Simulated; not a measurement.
Molecular dynamics of CsTe2O6

input.yaml

```yaml
crystal:
  lattice:
    - [0.0, 5.213838, 5.213838]
    - [5.213838, 0.0, 5.213838]
    - [5.213838, 5.213838, 0.0]
  atoms:
    - { symbol: Cs, position: [0.0, 0.0, 0.0] }
    - { symbol: Cs, position: [0.25, 0.25, 0.25] }
    - { symbol: Te, position: [0.125, 0.625, 0.625] }
    - { symbol: Te, position: [0.625, 0.125, 0.625] }
    - { symbol: Te, position: [0.625, 0.625, 0.125] }
    - { symbol: Te, position: [0.625, 0.625, 0.625] }
    - { symbol: O, position: [0.3083034, 0.6916966, 0.6916966] }
    - { symbol: O, position: [0.6916966, 0.3083034, 0.3083034] }
    - { symbol: O, position: [0.6916966, 0.6916966, 0.3083034] }
    - { symbol: O, position: [0.3083034, 0.3083034, 0.6916966] }
    - { symbol: O, position: [0.6916966, 0.3083034, 0.6916966] }
    - { symbol: O, position: [0.3083034, 0.6916966, 0.3083034] }
    - { symbol: O, position: [0.9416966, 0.5583034, 0.5583034] }
    - { symbol: O, position: [0.5583034, 0.9416966, 0.9416966] }
    - { symbol: O, position: [0.5583034, 0.5583034, 0.9416966] }
    - { symbol: O, position: [0.9416966, 0.9416966, 0.5583034] }
    - { symbol: O, position: [0.5583034, 0.9416966, 0.5583034] }
    - { symbol: O, position: [0.9416966, 0.5583034, 0.9416966] }
basis:
  ecutwfc: 420.0
kpoints:
  mp_grid: { grid: [2, 2, 2] }
hamiltonian:
  xc: pbe
scf:
  occupations: { method: fermi_dirac, width: 0.05 }
  lower_state_search: "off"
md:
  timestep: 1
  n_steps: 160
  ensemble: nvt_nose_hoover
  temperature: 500.0
  initial_velocities: maxwell_boltzmann
  seed: 785627
  nose_hoover: { tau: 50.0, chain_length: 5 }
```

Run as:

```bash
$ dft run input.yaml --threads 2 --pin off --max-ram 5120MiB --backend cpu --events-out ev --progress --plain --runs-dir out
```

It starts from an unrelaxed structure (largest force component 0.49 eV/Å).

Output, in part (step lines):

```
md step     0: t =     0.00 fs  T =   500.0 K  F+E_penalty+E_count = -46060.95173342 eV  E_kin = 1.098710 eV  conserved = -46059.85302343 eV  (8 SCF iters)
md step     1: t =     1.00 fs  T =   500.1 K  F+E_penalty+E_count = -46060.95188657 eV  E_kin = 1.098855 eV  conserved = -46059.85303178 eV  (9 SCF iters)
md step     2: t =     2.00 fs  T =   497.7 K  F+E_penalty+E_count = -46060.94674326 eV  E_kin = 1.093675 eV  conserved = -46059.85306822 eV  (9 SCF iters)
md step     3: t =     3.00 fs  T =   492.8 K  F+E_penalty+E_count = -46060.93597647 eV  E_kin = 1.082875 eV  conserved = -46059.85310664 eV  (8 SCF iters)
md step     4: t =     4.00 fs  T =   485.2 K  F+E_penalty+E_count = -46060.91928438 eV  E_kin = 1.066184 eV  conserved = -46059.85312376 eV  (8 SCF iters)
md step     5: t =     5.00 fs  T =   474.9 K  F+E_penalty+E_count = -46060.89664515 eV  E_kin = 1.043599 eV  conserved = -46059.85311212 eV  (4 SCF iters)
md step     6: t =     6.00 fs  T =   462.1 K  F+E_penalty+E_count = -46060.86840606 eV  E_kin = 1.015480 eV  conserved = -46059.85307636 eV  (3 SCF iters)
md step     7: t =     7.00 fs  T =   447.1 K  F+E_penalty+E_count = -46060.83524368 eV  E_kin = 0.982514 eV  conserved = -46059.85302243 eV  (3 SCF iters)
[... lines left out ...]
md step   159: t =   159.00 fs  T =   454.7 K  F+E_penalty+E_count = -46060.04025513 eV  E_kin = 0.999087 eV  conserved = -46059.85215810 eV  (2 SCF iters)
md step   160: t =   160.00 fs  T =   456.8 K  F+E_penalty+E_count = -46060.04406066 eV  E_kin = 1.003882 eV  conserved = -46059.85220375 eV  (8 SCF iters)
```

The steps, from the saved trajectory:

| time (fs) | T (K) | potential energy less start (eV) | conserved less start (meV/atom) |
| --- | --- | --- | --- |
| 0.0 | 500 | 0.000 | 0.00 |
| 5.0 | 475 | 0.055 | 0.00 |
| 10.0 | 394 | 0.235 | 0.01 |
| 15.0 | 312 | 0.418 | 0.03 |
| 20.0 | 283 | 0.491 | 0.02 |
| 25.0 | 280 | 0.512 | 0.01 |
| 30.0 | 282 | 0.528 | 0.02 |
| 35.0 | 300 | 0.514 | 0.02 |
| 40.0 | 348 | 0.447 | 0.02 |
| 45.0 | 412 | 0.354 | 0.01 |
| 50.0 | 463 | 0.300 | 0.01 |
| 55.0 | 481 | 0.322 | 0.01 |
| 60.0 | 454 | 0.436 | 0.01 |
| 65.0 | 386 | 0.630 | 0.03 |
| 70.0 | 320 | 0.808 | 0.04 |
| 75.0 | 316 | 0.845 | 0.05 |
| 80.0 | 379 | 0.733 | 0.03 |
| 85.0 | 448 | 0.610 | 0.01 |
| 90.0 | 451 | 0.632 | 0.01 |
| 95.0 | 379 | 0.811 | 0.03 |
| 100.0 | 300 | 1.001 | 0.05 |
| 105.0 | 282 | 1.059 | 0.06 |
| 110.0 | 338 | 0.958 | 0.05 |
| 115.0 | 433 | 0.779 | 0.03 |
| 120.0 | 521 | 0.623 | 0.03 |
| 125.0 | 589 | 0.513 | 0.04 |
| 130.0 | 652 | 0.412 | 0.03 |
| 135.0 | 689 | 0.361 | 0.02 |
| 140.0 | 660 | 0.443 | 0.02 |
| 145.0 | 576 | 0.636 | 0.04 |
| 150.0 | 494 | 0.819 | 0.06 |
| 155.0 | 455 | 0.907 | 0.06 |
| 160.0 | 457 | 0.908 | 0.05 |

The run went to its last step. The conserved energy stayed within 0.058 meV per atom of its start (net change 0.046 meV per atom), so the integration is sound. A run of 0.16 ps of so small a system gives no equilibrium averages. Limits of this set-up: coarse k mesh.

Mean squared displacements from the first frame to the last, about the centre of mass: Cs 0.06 Å², Te 0.01 Å², O 0.03 Å².

Last frame:

```xyz
18
Lattice="0.0000 5.2138 5.2138 5.2138 0.0000 5.2138 5.2138 5.2138 0.0000" Properties=species:S:1:pos:R:3
Cs -0.157 0.034 -0.167
Cs 2.808 2.472 2.481
Te 6.468 3.946 3.936
Te 3.977 6.466 3.976
Te 3.910 3.974 6.578
Te 6.515 6.488 6.595
O 7.298 5.287 5.276
O 3.139 5.218 5.357
O 5.251 5.151 7.348
O 5.216 5.200 3.071
O 5.195 7.235 5.293
O 5.224 3.276 5.277
O 5.689 7.854 7.766
O 9.801 7.957 7.825
O 7.597 8.075 6.084
O 7.772 7.885 9.812
O 7.813 5.842 7.816
O 7.719 9.917 7.881
```

The run took 11 min on 2 threads of Arm Neoverse V1, with other jobs on the host, peak memory 0.84 GiB.
